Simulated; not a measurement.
# Si: one candidate of a structure search

Aim: relax a trial structure of Si and see where it ends.

Computed with an electronic-structure code (DFT PBE, scalar-relativistic, plane waves, PAW, unless a step's input says otherwise).

**1. Starting point**

It takes space group Fmmm (No. 69, orthorhombic). The conventional cell has a = 4.395 Å, b = 4.506 Å, c = 7.693 Å, α = 90.00°, β = 90.00°, γ = 90.00°. Si (site symmetry mmm) has 4 Si at 2.21 Å as nearest neighbours. Si (site symmetry 2/m) is surrounded by 6 Si at 2.20 to 2.25 Å.

Structure file:

```
CELL_PARAMETERS angstrom
0.00000 2.25283 3.84633
2.19740 0.00000 3.84633
2.19740 2.25283 0.00000
ATOMIC_POSITIONS crystal
Si 0.50000 0.50000 0.50000
Si 0.00000 0.50000 0.00000
Si 0.50000 0.00000 0.50000
```

Recipe of the guess: 4-, 6-connected net of one element (Fmmm, No. 69). The dimensions are guesses.

**2. Probe: one point on a coarse mesh**

input.yaml

```yaml
crystal:
  lattice:
    - [0.0, 2.25283045, 3.84633113]
    - [2.19740214, 0.0, 3.84633113]
    - [2.19740214, 2.25283045, 0.0]
  atoms:
    - { symbol: Si, position: [0.5, 0.5, 0.5] }
    - { symbol: Si, position: [0.0, 0.5, 0.0] }
    - { symbol: Si, position: [0.5, 0.0, 0.5] }
basis:
  ecutwfc: 420
kpoints:
  mp_grid: { grid: [6, 6, 6] }
hamiltonian:
  xc: pbe
scf:
  occupations: { method: gaussian, width: 0.1 }
  lower_state_search: "off"
output:
  forces: true
  stress: true
  eigenvalues: true
```

Started as:

```sh
> dft run input.yaml --threads 1 --pin off --max-ram 2560MiB --backend cpu --events-out ev --progress --plain --runs-dir out
```

Log (excerpt; [...] marks lines left out):

```text
Warning: RAYON_NUM_THREADS=1 ignored (pool sized by the plan → 1); use --threads N
[...]
Pseudopotentials: kind: paw
Pseudopotential: Si, paw, valence charge 4, recommended cutoff 420 eV (normal), Si.paw
Functional definition: PBE
[...]
Crystal: 3 atoms, lattice volume = 38.082 Å³
Basis set: ecut = 420 eV, 761 PW (Γ), exchange–correlation on 60×60×48 points (8 copies of the dense FFT grid, shifted against one another)
Bands: 10, of which v1, the nominal top of the filled ones, is band 6 counted from 1 (5 counted from 0)
Symmetry: 8 space group operations
Space group: Fmmm (ITA 69), of the structure as read, at distance tolerance 3.4e-5 Å
k-points: 46 of 216
[...]
SCF converged after 6 iterations
Free energy (F): -1903.453242 eV
[...]
E sigma→0 (E₀):  -1903.451863 eV
Entropy (-TS):   -0.002756 eV (-0.919 meV/atom)
Fermi energy:    11.957449 eV
[...]
--- Forces (eV/Å), atoms counted from 1 ---
  atom   1  Si     0.00000000     0.00000000    -0.00000000
  atom   2  Si     0.00000000     0.00000000     0.00000000
  atom   3  Si     0.00000000     0.00000000     0.00000000
[...]
--- Stress (GPa, compression-positive) ---
       68.366959       0.000000       0.000000
        0.000000      45.469147       0.000000
        0.000000       0.000000      60.525445
  P = ⅓ Tr σ = 58.1205 GPa (581.205 kbar)
--- Band table (eV; the first three rows and the last of 46) ---
  k-point 0: bands = ["-3.8616", "4.8275", "6.9633", "9.9598", "10.6810", "12.0642", "12.9089", "13.3985", "14.9075", "15.4943"]
[...]
```

Run time: 6.8 s. Hardware: 1 thread of Intel Xeon at 2.50GHz (Skylake/Cascade Lake), shared host; peak memory 0.3 GiB.

Read-out: pressure 58.1 GPa, largest force 0.00 eV/Å, gap on this mesh none (metal). A guess like this is first relaxed loosely on the coarse mesh.

**3. Rough relaxation on the coarse mesh**

input.yaml, as its differences from that of step 2:

```diff
@@ -22 +22,6 @@
   eigenvalues: true
+relax:
+  adjacent_minimum: "off"
+  f_tol: 0.04
+  max_steps: 70
+  cell: { stress_tol: 0.4 }
```

Started as:

```sh
> dft run input.yaml --threads 1 --pin off --max-ram 2560MiB --backend cpu --events-out ev --progress --plain --runs-dir out
```

Log:

```text
Warning: RAYON_NUM_THREADS=1 ignored (pool sized by the plan → 1); use --threads N
Engine: dft, x86_64-unknown-linux-gnu
[... 3 set-up lines as earlier in the session ...]
  parameter kappa = 0.804
  parameter beta = 0.06672455060314922
  exchange = pbe_x(kappa = kappa, mu = beta*pi^2/3)
  correlation = pbe_c(beta = beta)
Crystal: 3 atoms, lattice volume = 38.082 Å³
Basis set: ecut = 420 eV, 761 PW (Γ), exchange–correlation on 60×60×48 points (8 copies of the dense FFT grid, shifted against one another)
Bands: 10, of which v1, the nominal top of the filled ones, is band 6 counted from 1 (5 counted from 0)
[... 2 set-up lines as earlier in the session ...]
k-points: 46 of 216
Non-local potential: Si, projectors of the file, l = 0: 2, l = 1: 2, l = 2: 2
PAW form: soft (Blöchl's): semilocal exchange-correlation on the pseudo side does not see the compensation charge
PAW one-centre angular grid: Si, 110 points (default); XC on 64 Gauss nodes
Initial density: superposition of atomic densities (neutral atoms: chi_scale 0, normalization atom), corrected by the library's trained network
Initial wavefunctions: pseudopotential atomic-orbital guess
Functional: x = pbe(κ = 0.804, μ = 0.2195149727645171), c = pbe(β = 0.06672455060314922)
SCF iter   1: F=—  HF=-1903.456434 eV  |F-HF|=—  |Δ(HF+E_count)|=         —  Δρ=4.86e-3  dr2=1.19e-2  ethr=1.77e-3  ⟨swp⟩=5.6  Hψ=3466  notcnv=0
preconditioner: auto → Kerker (q_TF=auto, 2.251 Å⁻¹)  [metal: Δε(μ)=0.100 eV  Ē_g=9.668 eV  σ=0.100 eV  W_gap=0.47  n_scr=10 (ndim 8)  ℏωp=20.8 eV  f_vac=0.000  D(μ)=0.52/eV (n_scr^D=0)]
SCF iter   2: F=—  HF=-1903.454315 eV  |F-HF|=—  |Δ(HF+E_count)|=   2.12e-3  Δρ=2.81e-3  dr2=4.02e-3  ethr=9.90e-5  ⟨swp⟩=1.0  Hψ=828  notcnv=0
SCF iter   3: F=—  HF=-1903.453241 eV  |F-HF|=—  |Δ(HF+E_count)|=   1.07e-3  Δρ=3.18e-4  dr2=5.59e-5  ethr=3.35e-5  ⟨swp⟩=2.2  Hψ=682  notcnv=0
SCF iter   4: F=—  HF=-1903.453241 eV  |F-HF|=—  |Δ(HF+E_count)|=   4.52e-8  Δρ=8.73e-5  dr2=2.50e-6  ethr=4.66e-7  ⟨swp⟩=2.4  Hψ=727  notcnv=0
SCF iter   5: F=—  HF=-1903.453241 eV  |F-HF|=—  |Δ(HF+E_count)|=   2.88e-7  Δρ=2.44e-5  dr2=2.06e-7  ethr=2.08e-8  ⟨swp⟩=1.3  Hψ=503  notcnv=0
SCF iter   6: F=-1903.453242 eV  HF=-1903.453242 eV  |F-HF|=1.40e-9  |Δ(HF+E_count)|=   5.08e-8  Δρ=4.31e-6  dr2=5.70e-9  ethr=8.33e-10  ⟨swp⟩=5.8  Hψ=2265  notcnv=0
SCF 1 converged in 6 iterations: F = -1903.453242 eV  dr2 = 5.70e-9
relax step   1: F+E_penalty+E_count = -1903.45324155 eV  Δ(F+E_penalty+E_count) = +0.000e0 eV  max|allowed force component| = 1.841e-30 eV/Å  Δτ_max = 0.0000 Å  P = +58.121 GPa  Ω = 38.082 Å³  (6 SCF iters, dr2 threshold 1.00e-7 eV, accepted)
Crystal: 3 atoms, lattice volume = 43.376 Å³
Basis set: ecut = 420 eV, 857 PW (Γ), exchange–correlation on 60×60×48 points (8 copies of the dense FFT grid, shifted against one another)
Initial density: handed on by an earlier stage of this run
Initial wavefunctions: those handed on with the density
iter 1 solved again at ethr=6.70e-4 eV; its pass at ethr=3.10e-3 eV (dr2=8.04e-2 eV) is discarded
SCF iter   1: F=—  HF=-1904.855663 eV  |F-HF|=—  |Δ(HF+E_count)|=         —  Δρ=9.30e-3  dr2=7.98e-2  ethr=6.70e-4  ⟨swp⟩=1.0  Hψ=3962  notcnv=0
preconditioner: auto → none  [insulator: Δε(μ)=0.134 eV  Ē_g=8.972 eV  σ=0.100 eV  W_gap=0.63  n_scr=10 (ndim 8)  ℏωp=19.5 eV  f_vac=0.000  D(μ)=0.44/eV (n_scr^D=0)  ε∞_Penn≈5.7]
SCF iter   2: F=—  HF=-1904.826619 eV  |F-HF|=—  |Δ(HF+E_count)|=   2.90e-2  Δρ=3.09e-3  dr2=6.94e-3  ethr=6.65e-4  ⟨swp⟩=2.2  Hψ=868  notcnv=0
SCF iter   3: F=—  HF=-1904.823792 eV  |F-HF|=—  |Δ(HF+E_count)|=   2.83e-3  Δρ=1.20e-3  dr2=6.56e-4  ethr=5.78e-5  ⟨swp⟩=2.2  Hψ=756  notcnv=0
SCF iter   4: F=—  HF=-1904.823430 eV  |F-HF|=—  |Δ(HF+E_count)|=   3.62e-4  Δρ=5.44e-4  dr2=1.38e-4  ethr=5.47e-6  ⟨swp⟩=1.5  Hψ=613  notcnv=0
SCF iter   5: F=—  HF=-1904.823340 eV  |F-HF|=—  |Δ(HF+E_count)|=   8.94e-5  Δρ=1.19e-4  dr2=6.34e-6  ethr=1.15e-6  ⟨swp⟩=2.0  Hψ=739  notcnv=0
SCF iter   6: F=-1904.823337 eV  HF=-1904.823337 eV  |F-HF|=4.49e-8  |Δ(HF+E_count)|=   3.55e-6  Δρ=1.32e-5  dr2=7.34e-8  ethr=2.50e-9  ⟨swp⟩=4.0  Hψ=2649  notcnv=0
SCF 2 converged in 6 iterations: F = -1904.823337 eV  dr2 = 7.34e-8
relax step   2: F+E_penalty+E_count = -1904.82333670 eV  Δ(F+E_penalty+E_count) = -1.370e0 eV  max|allowed force component| = 7.428e-30 eV/Å  Δτ_max = 0.0000 Å  P = +27.221 GPa  Ω = 43.376 Å³  energy of the carried Pulay correction = -1.446e-3 eV  (6 SCF iters, dr2 threshold 3.00e-7 eV, accepted)
Crystal: 3 atoms, lattice volume = 49.135 Å³
Basis set: ecut = 420 eV, 929 PW (Γ), exchange–correlation on 60×60×48 points (8 copies of the dense FFT grid, shifted against one another)
iter 1 solved again at ethr=4.65e-4 eV; its pass at ethr=3.10e-3 eV (dr2=5.58e-2 eV) is discarded
SCF iter   1: F=—  HF=-1905.459399 eV  |F-HF|=—  |Δ(HF+E_count)|=         —  Δρ=7.41e-3  dr2=5.55e-2  ethr=4.65e-4  ⟨swp⟩=1.0  Hψ=4005  notcnv=0
preconditioner: auto → none  [insulator: Δε(μ)=0.162 eV  Ē_g=8.371 eV  σ=0.100 eV  W_gap=0.70  n_scr=10 (ndim 8)  ℏωp=18.4 eV  f_vac=0.000  D(μ)=0.37/eV (n_scr^D=0)  ε∞_Penn≈5.8]
SCF iter   2: F=—  HF=-1905.440394 eV  |F-HF|=—  |Δ(HF+E_count)|=   1.90e-2  Δρ=2.66e-3  dr2=6.24e-3  ethr=4.62e-4  ⟨swp⟩=2.3  Hψ=853  notcnv=0
SCF iter   3: F=—  HF=-1905.438170 eV  |F-HF|=—  |Δ(HF+E_count)|=   2.22e-3  Δρ=1.09e-3  dr2=7.24e-4  ethr=5.20e-5  ⟨swp⟩=2.3  Hψ=719  notcnv=0
SCF iter   4: F=—  HF=-1905.437871 eV  |F-HF|=—  |Δ(HF+E_count)|=   2.98e-4  Δρ=4.33e-4  dr2=1.00e-4  ethr=6.04e-6  ⟨swp⟩=1.6  Hψ=640  notcnv=0
SCF iter   5: F=—  HF=-1905.437807 eV  |F-HF|=—  |Δ(HF+E_count)|=   6.46e-5  Δρ=8.00e-5  dr2=3.10e-6  ethr=8.33e-7  ⟨swp⟩=2.1  Hψ=739  notcnv=0
SCF iter   6: F=-1905.437806 eV  HF=-1905.437806 eV  |F-HF|=6.60e-9  |Δ(HF+E_count)|=   1.12e-6  Δρ=7.76e-6  dr2=2.63e-8  ethr=2.50e-9  ⟨swp⟩=6.6  Hψ=2586  notcnv=0
SCF 3 converged in 6 iterations: F = -1905.437806 eV  dr2 = 2.63e-8
relax step   3: F+E_penalty+E_count = -1905.43780565 eV  Δ(F+E_penalty+E_count) = -6.145e-1 eV  max|allowed force component| = 8.916e-31 eV/Å  Δτ_max = 0.0000 Å  P = +8.347 GPa  Ω = 49.135 Å³  energy of the carried Pulay correction = -2.828e-3 eV  (6 SCF iters, dr2 threshold 3.00e-7 eV, accepted)
Crystal: 3 atoms, lattice volume = 53.905 Å³
Basis set: ecut = 420 eV, 1067 PW (Γ), exchange–correlation on 60×60×48 points (8 copies of the dense FFT grid, shifted against one another)
iter 1 solved again at ethr=2.38e-4 eV; its pass at ethr=3.10e-3 eV (dr2=2.86e-2 eV) is discarded
SCF iter   1: F=—  HF=-1905.548365 eV  |F-HF|=—  |Δ(HF+E_count)|=         —  Δρ=4.96e-3  dr2=2.84e-2  ethr=2.38e-4  ⟨swp⟩=1.0  Hψ=4016  notcnv=0
preconditioner: auto → Kerker (q_TF=auto, 2.124 Å⁻¹)  [metal: Δε(μ)=0.010 eV  Ē_g=7.954 eV  σ=0.100 eV  W_gap=0.06  n_scr=10 (ndim 8)  ℏωp=17.5 eV  f_vac=0.000  D(μ)=0.75/eV (n_scr^D=2)]
SCF iter   2: F=—  HF=-1905.541593 eV  |F-HF|=—  |Δ(HF+E_count)|=   6.77e-3  Δρ=2.89e-3  dr2=9.65e-3  ethr=2.37e-4  ⟨swp⟩=1.0  Hψ=460  notcnv=0
SCF iter   3: F=—  HF=-1905.538605 eV  |F-HF|=—  |Δ(HF+E_count)|=   2.99e-3  Δρ=4.71e-4  dr2=2.29e-4  ethr=8.04e-5  ⟨swp⟩=2.4  Hψ=736  notcnv=0
SCF iter   4: F=—  HF=-1905.538625 eV  |F-HF|=—  |Δ(HF+E_count)|=   2.06e-5  Δρ=1.32e-4  dr2=1.73e-5  ethr=1.91e-6  ⟨swp⟩=2.2  Hψ=738  notcnv=0
SCF iter   5: F=—  HF=-1905.538633 eV  |F-HF|=—  |Δ(HF+E_count)|=   7.80e-6  Δρ=2.80e-5  dr2=4.87e-7  ethr=1.44e-7  ⟨swp⟩=2.7  Hψ=735  notcnv=0
SCF iter   6: F=-1905.538634 eV  HF=-1905.538634 eV  |F-HF|=9.25e-9  |Δ(HF+E_count)|=   4.90e-7  Δρ=4.56e-6  dr2=1.04e-8  ethr=2.50e-9  ⟨swp⟩=5.4  Hψ=2494  notcnv=0
SCF 4 converged in 6 iterations: F = -1905.538634 eV  dr2 = 1.04e-8
relax step   4: F+E_penalty+E_count = -1905.53863353 eV  Δ(F+E_penalty+E_count) = -1.008e-1 eV  max|allowed force component| = 8.217e-32 eV/Å  Δτ_max = 0.0000 Å  P = -1.038 GPa  Ω = 53.905 Å³  energy of the carried Pulay correction = -3.853e-3 eV  (6 SCF iters, dr2 threshold 3.00e-7 eV, accepted)
Crystal: 3 atoms, lattice volume = 53.246 Å³
Basis set: ecut = 420 eV, 1051 PW (Γ), exchange–correlation on 60×60×48 points (8 copies of the dense FFT grid, shifted against one another)
iter 1 solved again at ethr=6.66e-6 eV; its pass at ethr=3.10e-3 eV (dr2=7.99e-4 eV) is discarded
SCF iter   1: F=—  HF=-1905.542489 eV  |F-HF|=—  |Δ(HF+E_count)|=         —  Δρ=8.32e-4  dr2=9.13e-4  ethr=6.66e-6  ⟨swp⟩=2.6  Hψ=3604  notcnv=0
preconditioner: auto → Kerker (q_TF=auto, 2.128 Å⁻¹)  [metal: Δε(μ)=0.001 eV  Ē_g=8.025 eV  σ=0.100 eV  W_gap=0.01  n_scr=10 (ndim 8)  ℏωp=17.6 eV  f_vac=0.000  D(μ)=0.60/eV (n_scr^D=0)]
SCF iter   2: F=—  HF=-1905.542290 eV  |F-HF|=—  |Δ(HF+E_count)|=   1.99e-4  Δρ=4.63e-4  dr2=2.73e-4  ethr=6.66e-6  ⟨swp⟩=1.0  Hψ=462  notcnv=0
SCF iter   3: F=—  HF=-1905.542208 eV  |F-HF|=—  |Δ(HF+E_count)|=   8.19e-5  Δρ=7.12e-5  dr2=5.34e-6  ethr=2.28e-6  ⟨swp⟩=2.4  Hψ=696  notcnv=0
SCF iter   4: F=—  HF=-1905.542208 eV  |F-HF|=—  |Δ(HF+E_count)|=   4.31e-7  Δρ=1.90e-5  dr2=3.43e-7  ethr=4.45e-8  ⟨swp⟩=2.1  Hψ=740  notcnv=0
SCF iter   5: F=-1905.542208 eV  HF=-1905.542208 eV  |F-HF|=9.30e-9  |Δ(HF+E_count)|=   1.17e-7  Δρ=4.17e-6  dr2=1.17e-8  ethr=2.50e-9  ⟨swp⟩=5.0  Hψ=2341  notcnv=0
SCF 5 converged in 5 iterations: F = -1905.542208 eV  dr2 = 1.17e-8
relax step   5: F+E_penalty+E_count = -1905.54220798 eV  Δ(F+E_penalty+E_count) = -3.574e-3 eV  max|allowed force component| = 6.048e-30 eV/Å  Δτ_max = 0.0000 Å  P = -0.020 GPa  Ω = 53.246 Å³  energy of the carried Pulay correction = -3.721e-3 eV  (5 SCF iters, dr2 threshold 3.00e-7 eV, accepted)
Basis set: ecut = 420 eV, 1051 PW (Γ), exchange–correlation on 72×72×48 points (8 copies of the dense FFT grid, shifted against one another)
Initial wavefunctions: pseudopotential atomic-orbital guess (no wavefunctions were taken with the density)
iter 1 solved again at ethr=1.86e-7 eV; its pass at ethr=3.10e-3 eV (dr2=2.23e-5 eV) is discarded
SCF iter   1: F=—  HF=-1905.560186 eV  |F-HF|=—  |Δ(HF+E_count)|=         —  Δρ=4.45e-4  dr2=1.03e-5  ethr=1.86e-7  ⟨swp⟩=3.0  Hψ=4755  notcnv=0
preconditioner: auto → Kerker (q_TF=auto, 2.128 Å⁻¹)  [metal: Δε(μ)=0.065 eV  Ē_g=8.023 eV  σ=0.100 eV  W_gap=0.33  n_scr=10 (ndim 8)  ℏωp=17.6 eV  f_vac=0.000  D(μ)=0.62/eV (n_scr^D=0)]
SCF iter   2: F=—  HF=-1905.560277 eV  |F-HF|=—  |Δ(HF+E_count)|=   9.08e-5  Δρ=2.37e-4  dr2=3.18e-6  ethr=8.57e-8  ⟨swp⟩=2.5  Hψ=754  notcnv=0
SCF iter   3: F=—  HF=-1905.560312 eV  |F-HF|=—  |Δ(HF+E_count)|=   3.53e-5  Δρ=7.76e-6  dr2=3.82e-8  ethr=2.65e-8  ⟨swp⟩=2.0  Hψ=742  notcnv=0
SCF iter   4: F=—  HF=-1905.560314 eV  |F-HF|=—  |Δ(HF+E_count)|=   1.66e-6  Δρ=1.20e-6  dr2=1.17e-9  ethr=1.60e-11  ⟨swp⟩=3.6  Hψ=2158  notcnv=0
SCF iter   5: F=-1905.560314 eV  HF=-1905.560314 eV  |F-HF|=7.03e-11  |Δ(HF+E_count)|=  4.84e-10  Δρ=4.35e-7  dr2=1.68e-10  ethr=9.75e-12  ⟨swp⟩=2.2  Hψ=1658  notcnv=0
SCF 6 converged in 5 iterations: F = -1905.560314 eV  dr2 = 1.68e-10
relax step   6: F+E_penalty+E_count = -1905.56031382 eV  Δ(F+E_penalty+E_count) = -1.811e-2 eV  max|allowed force component| = 5.686e-30 eV/Å  Δτ_max = 0.0000 Å  P = +0.291 GPa  Ω = 53.246 Å³  stress off target by 4.42e-1 GPa  SCF on the basis re-selected at this cell (its energy is not comparable with the rows above)  (5 SCF iters)
basis re-selected at this cell: Δ(F+E_penalty+E_count) = -1.811e-2 eV, ΔP = +0.311 GPa vs the last step (what re-selecting the basis moved, of the pressure what is left beyond the Pulay correction that the steps carried, after the strain that the cell walked since its last selection, with what the two solves' SCF thresholds leave and, on support functions, any second-order correction that the steps lacked; it is no measure of the basis error at this ecutwfc). The dense FFT grid was sized anew with the basis: this SCF ran on 36×36×24 points, the steps before it on 30×30×24, so part of this shift can come from that change (see relax.cell in the input reference). This SCF's stress stands 4.42e-1 GPa from its target on what of the cell is left free (relax.cell.stress_tol is 4.00e-1 GPa) and its largest allowed force component is 5.69e-30 eV/Å (relax.f_tol is 4.00e-2 eV/Å): not within both, so this SCF does not close the relaxation
Crystal: 3 atoms, lattice volume = 53.428 Å³
Basis set: ecut = 420 eV, 1055 PW (Γ), exchange–correlation on 72×72×48 points (8 copies of the dense FFT grid, shifted against one another)
iter 1 solved again at ethr=1.75e-7 eV; its pass at ethr=3.10e-3 eV (dr2=2.10e-5 eV) is discarded
SCF iter   1: F=—  HF=-1905.560503 eV  |F-HF|=—  |Δ(HF+E_count)|=         —  Δρ=1.86e-4  dr2=2.49e-5  ethr=1.75e-7  ⟨swp⟩=2.2  Hψ=3585  notcnv=0
preconditioner: auto → Kerker (q_TF=auto, 2.127 Å⁻¹)  [metal: Δε(μ)=0.064 eV  Ē_g=8.006 eV  σ=0.100 eV  W_gap=0.32  n_scr=10 (ndim 8)  ℏωp=17.6 eV  f_vac=0.000  D(μ)=0.61/eV (n_scr^D=0)]
SCF iter   2: F=—  HF=-1905.560498 eV  |F-HF|=—  |Δ(HF+E_count)|=   4.87e-6  Δρ=1.12e-4  dr2=9.41e-6  ethr=1.75e-7  ⟨swp⟩=1.0  Hψ=460  notcnv=0
SCF iter   3: F=-1905.560495 eV  HF=-1905.560495 eV  |F-HF|=1.34e-10  |Δ(HF+E_count)|=   3.60e-6  Δρ=1.33e-5  dr2=1.68e-7  ethr=2.50e-9  ⟨swp⟩=3.4  Hψ=2232  notcnv=0
SCF 7 converged in 3 iterations: F = -1905.560495 eV  dr2 = 1.68e-7
relax step   7: F+E_penalty+E_count = -1905.56049486 eV  Δ(F+E_penalty+E_count) = -1.810e-4 eV  max|allowed force component| = 2.301e-31 eV/Å  Δτ_max = 0.0000 Å  P = +0.008 GPa  Ω = 53.428 Å³  energy of the carried Pulay correction = -2.338e-5 eV  (3 SCF iters, dr2 threshold 3.00e-7 eV, accepted)
iter 1 solved again at ethr=1.28e-7 eV; its pass at ethr=3.10e-3 eV (dr2=1.54e-5 eV) is discarded
SCF iter   1: F=—  HF=-1905.560520 eV  |F-HF|=—  |Δ(HF+E_count)|=         —  Δρ=1.36e-5  dr2=1.69e-7  ethr=1.28e-7  ⟨swp⟩=3.0  Hψ=4777  notcnv=0
preconditioner: auto → Kerker (q_TF=auto, 2.127 Å⁻¹)  [metal: Δε(μ)=0.064 eV  Ē_g=8.007 eV  σ=0.100 eV  W_gap=0.32  n_scr=10 (ndim 8)  ℏωp=17.6 eV  f_vac=0.000  D(μ)=0.61/eV (n_scr^D=0)]
SCF iter   2: F=—  HF=-1905.560520 eV  |F-HF|=—  |Δ(HF+E_count)|=   9.20e-7  Δρ=9.64e-6  dr2=9.06e-8  ethr=1.41e-9  ⟨swp⟩=1.6  Hψ=513  notcnv=0
SCF iter   3: F=-1905.560521 eV  HF=-1905.560521 eV  |F-HF|=1.13e-9  |Δ(HF+E_count)|=   1.99e-8  Δρ=1.54e-6  dr2=1.53e-9  ethr=1.60e-11  ⟨swp⟩=4.6  Hψ=2602  notcnv=0
SCF 8 converged in 3 iterations: F = -1905.560521 eV  dr2 = 1.53e-9
relax step   8: F+E_penalty+E_count = -1905.56052051 eV  Δ(F+E_penalty+E_count) = -2.565e-5 eV  max|allowed force component| = 4.602e-31 eV/Å  Δτ_max = 0.0000 Å  P = +0.008 GPa  Ω = 53.428 Å³  stress off target by 1.64e-2 GPa  SCF on the basis re-selected at this cell (its energy is not comparable with the rows above)  (3 SCF iters)
basis re-selected at this cell: Δ(F+E_penalty+E_count) = -2.565e-5 eV, ΔP = +0.000 GPa vs the last step (what re-selecting the basis moved, of the pressure what is left beyond the Pulay correction that the steps carried, after the strain that the cell walked since its last selection, with what the two solves' SCF thresholds leave and, on support functions, any second-order correction that the steps lacked; it is no measure of the basis error at this ecutwfc). This SCF's stress stands 1.64e-2 GPa from its target on what of the cell is left free (relax.cell.stress_tol is 4.00e-1 GPa) and its largest allowed force component is 4.60e-31 eV/Å (relax.f_tol is 4.00e-2 eV/Å): within both
SCF converged after 3 iterations
Free energy (F): -1905.560521 eV
Harris-Foulkes:  -1905.560521 eV  (|F-HF|=1.13e-9)
Internal energy: -1905.557461 eV  (E = F + TS)
E sigma→0 (E₀):  -1905.558991 eV
Entropy (-TS):   -0.003059 eV (-1.020 meV/atom)
Fermi energy:    7.709390 eV
--- Per-component energies (eV) ---
  E_band       = 29.537602
  E_kinetic    = 119.872396
  E_local      = -52.358498  (includes V_loc(G=0)·N_el)
  E_nonlocal   = 77.086167
  E_hartree    = 15.769310
  E_xc         = -165.782705
  E_vxc        = -140.462446  (∫ρ·V_xc dr)
  E_paw        = -1536.955363  (= ΣΔE_a)
  E_vpaw       = -6.138836  (= ΣTr[D̂ρ^β])
  E_aug_tail   = 0.000021  (compensation charges beyond the density's cutoff)
  E_ewald      = -363.188790
  E_smearing   = -0.003059  (= −TS)
  E_closure    = -0.000000  (closes the sum)
  Σ components = -1905.560521   (vs F -1905.560521, Δ=0.00e0)
--- Forces (eV/Å), atoms counted from 1 ---
  atom   1  Si     0.00000000    -0.00000000     0.00000000
  atom   2  Si    -0.00000000     0.00000000    -0.00000000
  atom   3  Si     0.00000000     0.00000000     0.00000000
  max |Σ_I F_I| component: 3.94e-31 eV/Å
--- Stress (GPa, compression-positive) ---
       -0.005414      -0.000000      -0.000000
       -0.000000       0.016356      -0.000000
       -0.000000      -0.000000       0.013706
  P = ⅓ Tr σ = 0.0082 GPa (0.082 kbar)
--- Band table (eV; the first three rows and the last of 46) ---
  k-point 0: bands = ["-5.3505", "2.1710", "2.7287", "6.1404", "6.2002", "6.9384", "7.4488", "9.8190", "9.8586", "11.4116"]
  k-point 1: bands = ["-5.0001", "1.4030", "3.3809", "4.1576", "6.4064", "6.6031", "8.1196", "9.4204", "11.7018", "11.8726"]
  k-point 2: bands = ["-3.9717", "-0.0662", "2.1160", "3.9055", "6.7893", "7.3881", "8.4779", "10.2721", "10.3858", "12.6003"]
  k-point 45: bands = ["-4.3373", "-2.0869", "5.4113", "5.5277", "5.8142", "8.0493", "9.8685", "11.2212", "11.4956", "13.7922"]
--- Relaxed structure (6 steps of the walk, 6 accepted, 2 SCFs on fresh bases) ---
  F+E_penalty+E_count = -1905.56052051 eV   max|allowed force component| = 4.602e-31 eV/Å   (the final SCF, on the basis selected at the relaxed cell)
  cell:  # Å, volume = 53.4277 Å³
    - [0.0, 2.4849920053065535, 4.290397952649678]
    - [2.5056113113380882, 0.0, 4.290397952649678]
    - [2.5056113113380882, 2.4849920053065535, 0.0]
  atoms:
    - { symbol: Si, position: [0.49999999999999994, 0.5, 0.5] }
    - { symbol: Si, position: [0.0, 0.5, 0.0] }
    - { symbol: Si, position: [0.49999999999999994, 5.551115123125783e-17, 0.5] }
```

It took 43 s on 1 thread of Intel Xeon at 2.50GHz (Skylake/Cascade Lake), shared host; peak memory 0.35 GiB.

Step by step:

| step | energy from step 1 (eV/cell) | largest force component (eV/Å) | pressure (GPa) | volume (Å³) |
| --- | --- | --- | --- | --- |
| 1 | 0.0000 | 0.0000 | 58.12 | 38.08 |
| 2 | -1.3701 | 0.0000 | 27.22 | 43.38 |
| 3 | -1.9846 | 0.0000 | 8.35 | 49.14 |
| 4 | -2.0854 | 0.0000 | -1.04 | 53.90 |
| 5 | -2.0890 | 0.0000 | -0.02 | 53.25 |
| 6 | -2.1071 | 0.0000 | 0.29 | 53.25 |
| 7 | -2.1073 | 0.0000 | 0.01 | 53.43 |
| 8 | -2.1073 | 0.0000 | 0.01 | 53.43 |

Step 1 is the start. Steps 6, 8 each repeat the geometry before them on a plane-wave basis chosen anew, so the energy can jump there without any move.

Lengths and angles in the start's conventional setting:

|  | before | after | change |
| --- | --- | --- | --- |
| a (Å) | 4.395 | 5.011 | +14.0 % |
| b (Å) | 4.506 | 4.970 | +10.3 % |
| c (Å) | 7.693 | 8.581 | +11.5 % |
| volume (Å³/atom) | 12.69 | 17.81 | +40.3 % |
| shortest distance (Å) | 2.197 | 2.484 | +13.1 % |
| space group (0.01 Å) | Fmmm | Fmmm | same |

Forces and stress were held to the start's 8 operations: a distortion of lower symmetry was not tested.

[end of part 1 of 2]
